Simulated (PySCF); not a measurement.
**C2Cl4F2: NMR shifts at several levels of theory**

How much do the NMR shifts of C2Cl4F2 (`FC(Cl)(Cl)C(F)(Cl)Cl`) depend on the level of theory, and what does each level cost?

Computed with PySCF 2.14.0, with density-fitted response routines of our own, on a single molecule in the gas phase. Atoms are numbered from 0 throughout.

**Measured values to compare with.**

From University of Colorado NMR facility, 19F NMR Reference Standards: 19F shift of F0, F5 against CFCl3 (phase not stated) -67.8 ppm.

The runs below are set against these values where they give the same quantity.

## Step 1: The starting structure

8 atoms, charge 0, multiplicity 1; geometry from: GFN2-xTB.

Bonds of the start (Å): F0–C1 1.35, C1–Cl2 1.77, C1–Cl3 1.77, C1–C4 1.54, C4–F5 1.35, C4–Cl6 1.77, C4–Cl7 1.77.

## Step 2: Geometry optimisation at PBE0-D3(BJ)/def2-SVP

Job settings and geometry (Å):

```
{"job": {"xc": "PBE0", "basis": "def2-SVP", "d3": "d3bj", "grid": 1, "kind": "geom"}, "charge": 0, "multiplicity": 1}
F      1.292942     0.718308    -1.042625
C      0.743024     0.207316     0.074008
Cl     1.706321    -1.191975     0.581539
Cl     0.740628     1.453939     1.325623
C     -0.702827    -0.235549    -0.219772
F     -0.697079    -1.198137    -1.159824
Cl    -1.637498     1.140477    -0.834177
Cl    -1.436454    -0.884968     1.250662
```

Log:

```text
step   0  E = -2115.01411293  max force = 0.016557
step   1  E = -2115.01520087  max force = 0.005023
step   2  E = -2115.01535133  max force = 0.000907
step   3  E = -2115.01536553  max force = 0.000302
optimisation converged
```

It took 23 s on 1 thread, shared host.

Step by step:

| step | energy from step 0 (eV) | largest force component (eV/Å) |
| --- | --- | --- |
| 0 | 0.0000 | 0.8514 |
| 1 | -0.0296 | 0.2583 |
| 2 | -0.0337 | 0.0466 |
| 3 | -0.0341 | 0.0155 |

Distances of close pairs at the start and the end, largest changes first:

| bond | before (Å) | after (Å) | change (Å) |
| --- | --- | --- | --- |
| C1–C4 | 1.540 | 1.566 | +0.026 |
| C4–F5 | 1.345 | 1.333 | -0.012 |
| F0–C1 | 1.346 | 1.334 | -0.012 |
| C4–Cl7 | 1.767 | 1.758 | -0.009 |
| C1–Cl3 | 1.767 | 1.758 | -0.009 |
| C4–Cl6 | 1.773 | 1.765 | -0.008 |
| C1–Cl2 | 1.773 | 1.765 | -0.008 |

The next job starts from the end point, and lists it.

| at the end point | value |
| --- | --- |
| point group (found at 0.08 Å tolerance) | C2 |
| rotational constants (GHz, main isotopes) | 1.241, 0.944, 0.849 |
| dipole moment (D) | 0.56 |

## Step 3: Nuclear shieldings: BP86/pcSseg-1

Job settings and geometry (Å):

```
{"job": {"kind": "nmr", "xc": "BP86", "basis": "pcSseg-1", "pop": false}, "charge": 0, "multiplicity": 1}
F      1.254930     0.701540    -1.047237
C      0.752161     0.213590     0.087544
Cl     1.707351    -1.188971     0.573187
Cl     0.794664     1.456836     1.329513
C     -0.718325    -0.236205    -0.209986
F     -0.661960    -1.177055    -1.152857
Cl    -1.636501     1.136009    -0.833653
Cl    -1.483262    -0.896333     1.228924
```

Method: GIAO BP86/pcSseg-1 NMR shielding, non-relativistic, gas phase.

Log:

```text
coarse grid: 10840 points
cycle   1  E = -2116.5319628120  dE =  1.232e+00  |g| = 9.077e-01  |ddm| = 2.924e+00
cycle   2  E = -2115.6678137338  dE =  8.641e-01  |g| = 2.363e+00  |ddm| = 2.373e+00
cycle   3  E = -2116.6902105263  dE = -1.022e+00  |g| = 1.106e-01  |ddm| = 1.781e+00
cycle   4  E = -2116.6905845152  dE = -3.740e-04  |g| = 8.954e-02  |ddm| = 1.872e-01
cycle   5  E = -2116.6922563940  dE = -1.672e-03  |g| = 3.012e-02  |ddm| = 1.125e-01
cycle   6  E = -2116.6924210357  dE = -1.646e-04  |g| = 2.915e-03  |ddm| = 2.865e-02
cycle   7  E = -2116.6924226093  dE = -1.574e-06  |g| = 9.498e-04  |ddm| = 3.747e-03
final grid: 92608 points
cycle   8  E = -2116.7568911190  dE = -4.231e-05  |g| = 7.602e-03  |ddm| = 2.132e-02
cycle   9  E = -2116.7568865658  dE =  4.553e-06  |g| = 6.938e-03  |ddm| = 1.123e-02
cycle  10  E = -2116.7568918550  dE = -5.289e-06  |g| = 3.818e-03  |ddm| = 1.034e-02
cycle  11  E = -2116.7568953744  dE = -3.519e-06  |g| = 5.270e-04  |ddm| = 4.181e-03
cycle  12  E = -2116.7568954373  dE = -6.285e-08  |g| = 1.726e-04  |ddm| = 7.229e-04
cycle  13  E = -2116.7568954424  dE = -5.080e-09  |g| = 3.102e-05  |ddm| = 1.544e-04
cycle  14  E = -2116.7568954425  dE = -1.610e-10  |g| = 8.889e-06  |ddm| = 3.562e-05
converged SCF energy = -2116.7568954425

GIAO shielding tensors (ppm)
atom      isotropic    diamagn.    paramagn.     s11        s22        s33       span
  0 F      226.337     470.512    -244.175    148.194    255.110    275.707    127.513
  1 C       38.745     240.344    -201.599     22.642     44.800     48.794     26.152
  2 Cl     524.691    1144.212    -619.521    215.039    402.493    956.541    741.502
  3 Cl     509.867    1144.177    -634.310    211.755    366.520    951.325    739.570
  4 C       38.740     240.327    -201.587     22.679     44.860     48.682     26.003
  5 F      226.359     470.522    -244.163    148.228    255.314    275.535    127.308
  6 Cl     524.911    1144.210    -619.299    215.670    402.566    956.498    740.828
  7 Cl     509.254    1144.178    -634.923    210.742    365.346    951.675    740.932
```

It took 16 s on 1 thread, shared host.

Shifts follow as δ = σ(reference) − σ, with reference shieldings (ppm) from runs at the same level and on the same kind of geometry: 13C TMS 179.7, 19F CFCl3 144.8, 35Cl HCl 931. The references are single molecules in the gas phase, so shifts against H2O, NH3, PH3, H3PO4 or CFCl3 are not on the usual liquid scales and can be off by tens of ppm. Atoms listed in one row are averaged.

| atoms | environment | σ (ppm) | δ (ppm) | measured |
| --- | --- | --- | --- | --- |
| C1, C4 | fully substituted sp3 carbon bonded to 2 Cl and F | 38.7 | 141.0 | – |
| F0, F5 | fluorine on an sp3 carbon | 226.3 | -81.6 | -67.8 |
| Cl2, Cl3, Cl6, Cl7 | chlorine bonded to C | 517 | 414 | – |

Measured data from: University of Colorado NMR facility, 19F NMR Reference Standards, against CFCl3.

## Step 4: NMR shieldings: PBE0/pcSseg-1

The job, as its differences from that of step 3:

```diff
@@ -1,2 +1,2 @@
-{"job": {"kind": "nmr", "xc": "BP86", "basis": "pcSseg-1", "pop": false}, "charge": 0, "multiplicity": 1}
+{"job": {"kind": "nmr", "xc": "PBE0", "basis": "pcSseg-1", "pop": false}, "charge": 0, "multiplicity": 1}
 F      1.254930     0.701540    -1.047237
```

Method: GIAO PBE0/pcSseg-1 NMR shielding, non-relativistic, gas phase.

Log:

```text
coarse grid: 10840 points
cycle   1  E = -2115.4180846263  dE =  1.411e+00  |g| = 1.004e+00  |ddm| = 2.883e+00
cycle   2  E = -2114.8474290942  dE =  5.707e-01  |g| = 2.030e+00  |ddm| = 2.173e+00
cycle   3  E = -2115.6314315523  dE = -7.840e-01  |g| = 6.750e-02  |ddm| = 1.498e+00
cycle   4  E = -2115.6316444999  dE = -2.129e-04  |g| = 4.992e-02  |ddm| = 8.938e-02
cycle   5  E = -2115.6321472732  dE = -5.028e-04  |g| = 1.124e-02  |ddm| = 5.544e-02
cycle   6  E = -2115.6321687616  dE = -2.149e-05  |g| = 1.960e-03  |ddm| = 1.107e-02
cycle   7  E = -2115.6321695352  dE = -7.736e-07  |g| = 3.235e-04  |ddm| = 2.340e-03
final grid: 92608 points
cycle   8  E = -2115.6881871994  dE = -4.349e-05  |g| = 6.577e-03  |ddm| = 2.049e-02
cycle   9  E = -2115.6881802274  dE =  6.972e-06  |g| = 8.363e-03  |ddm| = 9.810e-03
cycle  10  E = -2115.6881925018  dE = -1.227e-05  |g| = 1.800e-03  |ddm| = 6.788e-03
cycle  11  E = -2115.6881930288  dE = -5.270e-07  |g| = 2.640e-04  |ddm| = 1.637e-03
cycle  12  E = -2115.6881930428  dE = -1.397e-08  |g| = 8.811e-05  |ddm| = 3.400e-04
cycle  13  E = -2115.6881930442  dE = -1.432e-09  |g| = 1.153e-05  |ddm| = 8.226e-05
cycle  14  E = -2115.6881930443  dE = -3.456e-11  |g| = 2.369e-06  |ddm| = 1.376e-05
converged SCF energy = -2115.6881930443

GIAO shielding tensors (ppm)
atom      isotropic    diamagn.    paramagn.     s11        s22        s33       span
  0 F      252.321     470.261    -217.940    179.434    276.704    300.825    121.392
  1 C       50.916     238.776    -187.860     36.726     56.226     59.794     23.068
  2 Cl     567.575    1143.858    -576.283    267.525    449.527    985.673    718.149
  3 Cl     554.449    1143.829    -589.379    266.989    417.297    979.062    712.072
  4 C       50.908     238.758    -187.850     36.760     56.290     59.675     22.915
  5 F      252.342     470.269    -217.927    179.517    276.906    300.603    121.086
  6 Cl     567.765    1143.857    -576.092    268.086    449.569    985.639    717.553
  7 Cl     553.902    1143.830    -589.927    266.079    416.266    979.362    713.283
```

It took 14 s on 1 thread, shared host.

In short: δ C1 133.5, F0 -75.1, Cl2 382 ppm (means over like atoms).

## Step 5: Shielding tensors: LC-wPBE/pcSseg-1

The job, as its differences from that of step 4:

```diff
@@ -1,2 +1,2 @@
-{"job": {"kind": "nmr", "xc": "PBE0", "basis": "pcSseg-1", "pop": false}, "charge": 0, "multiplicity": 1}
+{"job": {"kind": "nmr", "xc": "LC-wPBE", "basis": "pcSseg-1", "pop": false}, "charge": 0, "multiplicity": 1}
 F      1.254930     0.701540    -1.047237
```

With the program's defaults for keys left out, this is: GIAO LC-wPBE/pcSseg-1 NMR shielding, non-relativistic, gas phase.

Log:

```text
coarse grid: 10840 points
cycle   1  E = -2115.4299890113  dE =  1.701e+00  |g| = 1.274e+00  |ddm| = 2.807e+00
cycle   2  E = -2115.2204127780  dE =  2.096e-01  |g| = 1.789e+00  |ddm| = 2.108e+00
cycle   3  E = -2115.8051859295  dE = -5.848e-01  |g| = 7.457e-02  |ddm| = 1.145e+00
cycle   4  E = -2115.8067299177  dE = -1.544e-03  |g| = 4.511e-02  |ddm| = 1.373e-01
cycle   5  E = -2115.8071093676  dE = -3.794e-04  |g| = 1.238e-02  |ddm| = 4.549e-02
cycle   6  E = -2115.8071628399  dE = -5.347e-05  |g| = 2.504e-03  |ddm| = 2.533e-02
cycle   7  E = -2115.8071677645  dE = -4.925e-06  |g| = 5.581e-04  |ddm| = 1.024e-02
final grid: 92608 points
cycle   8  E = -2115.9116913513  dE = -9.610e-05  |g| = 1.252e-02  |ddm| = 2.581e-02
cycle   9  E = -2115.9116840764  dE =  7.275e-06  |g| = 1.364e-02  |ddm| = 1.264e-02
cycle  10  E = -2115.9117094641  dE = -2.539e-05  |g| = 8.103e-04  |ddm| = 6.506e-03
cycle  11  E = -2115.9117095501  dE = -8.604e-08  |g| = 2.225e-04  |ddm| = 7.523e-04
cycle  12  E = -2115.9117095605  dE = -1.043e-08  |g| = 1.052e-04  |ddm| = 2.863e-04
cycle  13  E = -2115.9117095633  dE = -2.818e-09  |g| = 1.261e-05  |ddm| = 1.217e-04
cycle  14  E = -2115.9117095635  dE = -1.164e-10  |g| = 4.479e-06  |ddm| = 3.624e-05
converged SCF energy = -2115.9117095635

GIAO shielding tensors (ppm)
atom      isotropic    diamagn.    paramagn.     s11        s22        s33       span
  0 F      273.836     470.319    -196.483    206.758    298.278    316.471    109.714
  1 C       58.961     239.093    -180.133     43.588     61.979     71.314     27.726
  2 Cl     582.694    1144.088    -561.394    278.552    463.305   1006.224    727.672
  3 Cl     568.812    1144.045    -575.233    279.192    429.869    997.375    718.183
  4 C       58.952     239.077    -180.125     43.618     62.027     71.210     27.593
  5 F      273.837     470.329    -196.491    206.813    298.437    316.263    109.451
  6 Cl     582.865    1144.087    -561.221    279.065    463.333   1006.198    727.133
  7 Cl     568.304    1144.046    -575.742    278.307    428.959    997.648    719.341
```

Wall time 22 s (1 thread, shared host).

Key values: δ C1 129.6, F0 -68.0, Cl2 371 ppm (means over like atoms).

## Step 6: Shielding tensors: OPBE/pcSseg-1

The job, as its differences from that of step 5:

```diff
@@ -1,2 +1,2 @@
-{"job": {"kind": "nmr", "xc": "LC-wPBE", "basis": "pcSseg-1", "pop": false}, "charge": 0, "multiplicity": 1}
+{"job": {"kind": "nmr", "xc": "OPBE", "basis": "pcSseg-1", "pop": false}, "charge": 0, "multiplicity": 1}
 F      1.254930     0.701540    -1.047237
```

Level: GIAO OPBE/pcSseg-1 NMR shielding, non-relativistic, gas phase.

Log:

```text
coarse grid: 10840 points
cycle   1  E = -2116.1274698295  dE =  1.243e+00  |g| = 9.304e-01  |ddm| = 3.004e+00
cycle   2  E = -2115.2944819071  dE =  8.330e-01  |g| = 2.323e+00  |ddm| = 2.279e+00
cycle   3  E = -2116.2933319792  dE = -9.989e-01  |g| = 1.200e-01  |ddm| = 1.759e+00
cycle   4  E = -2116.2945463992  dE = -1.214e-03  |g| = 8.293e-02  |ddm| = 2.052e-01
cycle   5  E = -2116.2959763254  dE = -1.430e-03  |g| = 3.321e-02  |ddm| = 1.125e-01
cycle   6  E = -2116.2961815941  dE = -2.053e-04  |g| = 2.941e-03  |ddm| = 3.116e-02
cycle   7  E = -2116.2961834209  dE = -1.827e-06  |g| = 1.063e-03  |ddm| = 4.549e-03
final grid: 92608 points
cycle   8  E = -2116.3371695126  dE = -3.425e-04  |g| = 3.263e-02  |ddm| = 8.492e-02
cycle   9  E = -2116.3371056282  dE =  6.388e-05  |g| = 3.522e-02  |ddm| = 4.682e-02
cycle  10  E = -2116.3372450690  dE = -1.394e-04  |g| = 1.411e-02  |ddm| = 2.984e-02
cycle  11  E = -2116.3372818394  dE = -3.677e-05  |g| = 1.705e-03  |ddm| = 1.142e-02
cycle  12  E = -2116.3372824613  dE = -6.219e-07  |g| = 5.727e-04  |ddm| = 2.414e-03
cycle  13  E = -2116.3372825359  dE = -7.461e-08  |g| = 9.891e-05  |ddm| = 6.602e-04
cycle  14  E = -2116.3372825380  dE = -2.033e-09  |g| = 2.825e-05  |ddm| = 1.420e-04
cycle  15  E = -2116.3372825382  dE = -1.905e-10  |g| = 8.895e-06  |ddm| = 4.919e-05
converged SCF energy = -2116.3372825382

GIAO shielding tensors (ppm)
atom      isotropic    diamagn.    paramagn.     s11        s22        s33       span
  0 F      233.282     469.536    -236.254    159.905    259.506    280.434    120.529
  1 C       53.415     240.463    -187.048     37.353     59.554     63.339     25.986
  2 Cl     565.024    1144.442    -579.418    277.841    451.737    965.495    687.653
  3 Cl     554.822    1144.402    -589.579    279.044    424.371    961.051    682.007
  4 C       53.409     240.445    -187.036     37.386     59.619     63.223     25.837
  5 F      233.322     469.542    -236.220    159.970    259.737    280.258    120.288
  6 Cl     565.186    1144.441    -579.255    278.344    451.757    965.458    687.114
  7 Cl     554.328    1144.403    -590.075    278.197    423.416    961.370    683.173
```

Wall time 17 s (1 thread, shared host).

Key values: δ C1 131.7, F0 -77.3, Cl2 379 ppm (means over like atoms).

## Step 7: Shielding tensors: CAM-B3LYP/pcSseg-1

The job, as its differences from that of step 6:

```diff
@@ -1,2 +1,2 @@
-{"job": {"kind": "nmr", "xc": "OPBE", "basis": "pcSseg-1", "pop": false}, "charge": 0, "multiplicity": 1}
+{"job": {"kind": "nmr", "xc": "CAM-B3LYP", "basis": "pcSseg-1", "pop": false}, "charge": 0, "multiplicity": 1}
 F      1.254930     0.701540    -1.047237
```

Level: GIAO CAM-B3LYP/pcSseg-1 NMR shielding, non-relativistic, gas phase.

Log:

```text
coarse grid: 10840 points
cycle   1  E = -2116.1949856536  dE =  1.557e+00  |g| = 1.172e+00  |ddm| = 2.781e+00
cycle   2  E = -2115.7602139376  dE =  4.348e-01  |g| = 1.998e+00  |ddm| = 2.199e+00
cycle   3  E = -2116.4994205220  dE = -7.392e-01  |g| = 6.352e-02  |ddm| = 1.337e+00
cycle   4  E = -2116.5003824231  dE = -9.619e-04  |g| = 1.588e-02  |ddm| = 8.910e-02
cycle   5  E = -2116.5004497063  dE = -6.728e-05  |g| = 5.913e-03  |ddm| = 2.470e-02
cycle   6  E = -2116.5004575817  dE = -7.875e-06  |g| = 2.440e-03  |ddm| = 9.479e-03
final grid: 92608 points
cycle   7  E = -2116.5456824230  dE = -1.396e-05  |g| = 5.339e-03  |ddm| = 1.002e-02
cycle   8  E = -2116.5456806005  dE =  1.822e-06  |g| = 6.515e-03  |ddm| = 6.574e-03
cycle   9  E = -2116.5456861723  dE = -5.572e-06  |g| = 3.386e-04  |ddm| = 3.551e-03
cycle  10  E = -2116.5456861924  dE = -2.008e-08  |g| = 1.599e-04  |ddm| = 4.512e-04
cycle  11  E = -2116.5456861977  dE = -5.274e-09  |g| = 5.332e-05  |ddm| = 1.861e-04
cycle  12  E = -2116.5456861983  dE = -6.580e-10  |g| = 1.018e-05  |ddm| = 5.861e-05
converged SCF energy = -2116.5456861983

GIAO shielding tensors (ppm)
atom      isotropic    diamagn.    paramagn.     s11        s22        s33       span
  0 F      261.601     471.129    -209.528    190.409    285.887    308.507    118.098
  1 C       47.745     238.560    -190.815     33.111     52.840     57.283     24.172
  2 Cl     554.811    1144.317    -589.507    240.664    427.683    996.084    755.420
  3 Cl     540.686    1144.290    -603.604    239.865    393.969    988.222    748.356
  4 C       47.739     238.543    -190.803     33.148     52.919     57.151     24.003
  5 F      261.611     471.140    -209.529    190.480    286.067    308.285    117.805
  6 Cl     555.030    1144.316    -589.286    241.276    427.758    996.055    754.779
  7 Cl     540.083    1144.291    -604.208    238.868    392.860    988.520    749.652
```

It took 18 s on 1 thread, shared host.

Key values: δ C1 134.7, F0 -72.5, Cl2 391 ppm (means over like atoms).

## Step 8: Shielding tensors: KT2/pcSseg-1

The job, as its differences from that of step 7:

```diff
@@ -1,2 +1,2 @@
-{"job": {"kind": "nmr", "xc": "CAM-B3LYP", "basis": "pcSseg-1", "pop": false}, "charge": 0, "multiplicity": 1}
+{"job": {"kind": "nmr", "xc": "KT2", "basis": "pcSseg-1", "pop": false}, "charge": 0, "multiplicity": 1}
 F      1.254930     0.701540    -1.047237
```

With the program's defaults for keys left out, this is: GIAO KT2/pcSseg-1 NMR shielding, non-relativistic, gas phase.

Log:

```text
coarse grid: 10840 points
cycle   1  E = -2133.7534716351  dE =  1.307e+00  |g| = 1.090e+00  |ddm| = 2.907e+00
cycle   2  E = -2132.7278660503  dE =  1.026e+00  |g| = 2.635e+00  |ddm| = 2.708e+00
cycle   3  E = -2133.9600187947  dE = -1.232e+00  |g| = 1.578e-01  |ddm| = 2.069e+00
cycle   4  E = -2133.9630515960  dE = -3.033e-03  |g| = 8.792e-02  |ddm| = 2.525e-01
cycle   5  E = -2133.9646371947  dE = -1.586e-03  |g| = 4.111e-02  |ddm| = 1.309e-01
cycle   6  E = -2133.9649617207  dE = -3.245e-04  |g| = 4.255e-03  |ddm| = 4.183e-02
cycle   7  E = -2133.9649656677  dE = -3.947e-06  |g| = 1.380e-03  |ddm| = 5.923e-03
final grid: 92608 points
cycle   8  E = -2134.0886426124  dE = -9.565e-05  |g| = 5.005e-02  |ddm| = 6.244e-02
cycle   9  E = -2134.0874384396  dE =  1.204e-03  |g| = 9.230e-02  |ddm| = 9.723e-02
cycle  10  E = -2134.0889624924  dE = -1.524e-03  |g| = 1.312e-02  |ddm| = 7.723e-02
cycle  11  E = -2134.0889980776  dE = -3.559e-05  |g| = 3.746e-03  |ddm| = 1.647e-02
cycle  12  E = -2134.0890007672  dE = -2.690e-06  |g| = 9.622e-04  |ddm| = 4.574e-03
cycle  13  E = -2134.0890009758  dE = -2.086e-07  |g| = 9.417e-05  |ddm| = 1.100e-03
cycle  14  E = -2134.0890009778  dE = -2.030e-09  |g| = 2.629e-05  |ddm| = 1.574e-04
cycle  15  E = -2134.0890009780  dE = -1.551e-10  |g| = 6.893e-06  |ddm| = 4.267e-05
converged SCF energy = -2134.0890009780

GIAO shielding tensors (ppm)
atom      isotropic    diamagn.    paramagn.     s11        s22        s33       span
  0 F      223.268     471.692    -248.424    142.464    249.340    277.998    135.535
  1 C       48.352     241.178    -192.826     33.337     54.256     57.462     24.125
  2 Cl     553.854    1146.127    -592.274    259.081    439.277    963.203    704.121
  3 Cl     538.566    1146.108    -607.542    254.095    402.798    958.804    704.709
  4 C       48.345     241.161    -192.816     33.368     54.314     57.353     23.985
  5 F      223.297     471.703    -248.406    142.531    249.559    277.800    135.269
  6 Cl     554.055    1146.126    -592.071    259.683    439.317    963.165    703.482
  7 Cl     538.027    1146.109    -608.082    253.219    401.730    959.132    705.913
```

Run time: 17 s. Hardware: 1 thread, shared host.

In short: δ C1 134.9, F0 -84.7, Cl2 397 ppm (means over like atoms).

## Step 9: Run by run: NMR shifts

Shifts (ppm), means over like atoms, with basis size and wall time (the measured row can stand on another reference than the computed rows):

| run | C1 | F0 | Cl2 | functions | time |
| --- | --- | --- | --- | --- | --- |
| BP86/pcSseg-1 | 141.0 | -81.6 | 414 | 164 | 16 s |
| PBE0/pcSseg-1 | 133.5 | -75.1 | 382 | 164 | 14 s |
| LC-wPBE/pcSseg-1 | 129.6 | -68.0 | 371 | 164 | 22 s |
| OPBE/pcSseg-1 | 131.7 | -77.3 | 379 | 164 | 17 s |
| CAM-B3LYP/pcSseg-1 | 134.7 | -72.5 | 391 | 164 | 18 s |
| KT2/pcSseg-1 | 134.9 | -84.7 | 397 | 164 | 17 s |
| measured | – | -67.8 | – | – | – |

Measured: University of Colorado NMR facility, 19F NMR Reference Standards.

## Step 10: What came out

```
                                                                 quantity                  value
                                                              point group                     C2
                                     rotational constants (main isotopes)   1.24, 0.94, 0.85 GHz
  13C shifts against TMS (BP86/pcSseg-1, means over atoms taken as alike)              141.0 ppm
19F shifts against CFCl3 (BP86/pcSseg-1, means over atoms taken as alike)              -81.6 ppm
 35Cl shifts against HCl (BP86/pcSseg-1, means over atoms taken as alike)                414 ppm
                                 measured, and computed on the same scale  F0 δ -67.8, -81.6 ppm
                                                range of the shift of Cl2         371 to 414 ppm
```

What this shows: Single values in the summary come from the first run of each kind that ended normally (BP86/pcSseg-1), which need not be the best level. Relaxing lowered the energy by 0.034 eV in 3 steps; the close pair that moved most is C1–C4, from 1.540 to 1.566 Å. No frequency check was run at this level, so the end point may be a saddle. C1, C4 stand next to heavy halogen, whose spin-orbit shielding this run leaves out, so the computed shift lies too far downfield, most of all for carbon beside Br or I. At BP86/pcSseg-1: Shielding is most anisotropic at Cl2, Cl3, Cl6, Cl7 (span 741 ppm, paramagnetic term -627 ppm). The one measured 19F shift is missed by -13.8 ppm (computed less measured, unscaled). Vibration, temperature and solvent are missing from the calculation, so part of the miss against the measured shifts is not the functional's. Across the 6 runs the shift of Cl2 (with its like atoms) moves most, between 371 (LC-wPBE/pcSseg-1) and 414 ppm (BP86/pcSseg-1). For the one measured 19F shift, LC-wPBE/pcSseg-1 misses least (0.18 ppm, 22 s) and KT2/pcSseg-1 most (16.91 ppm, 17 s); the quickest, PBE0/pcSseg-1, misses by 7.28 ppm in 14 s. One molecule ranks no method: errors cancel, and vibration and temperature are missing from all runs.
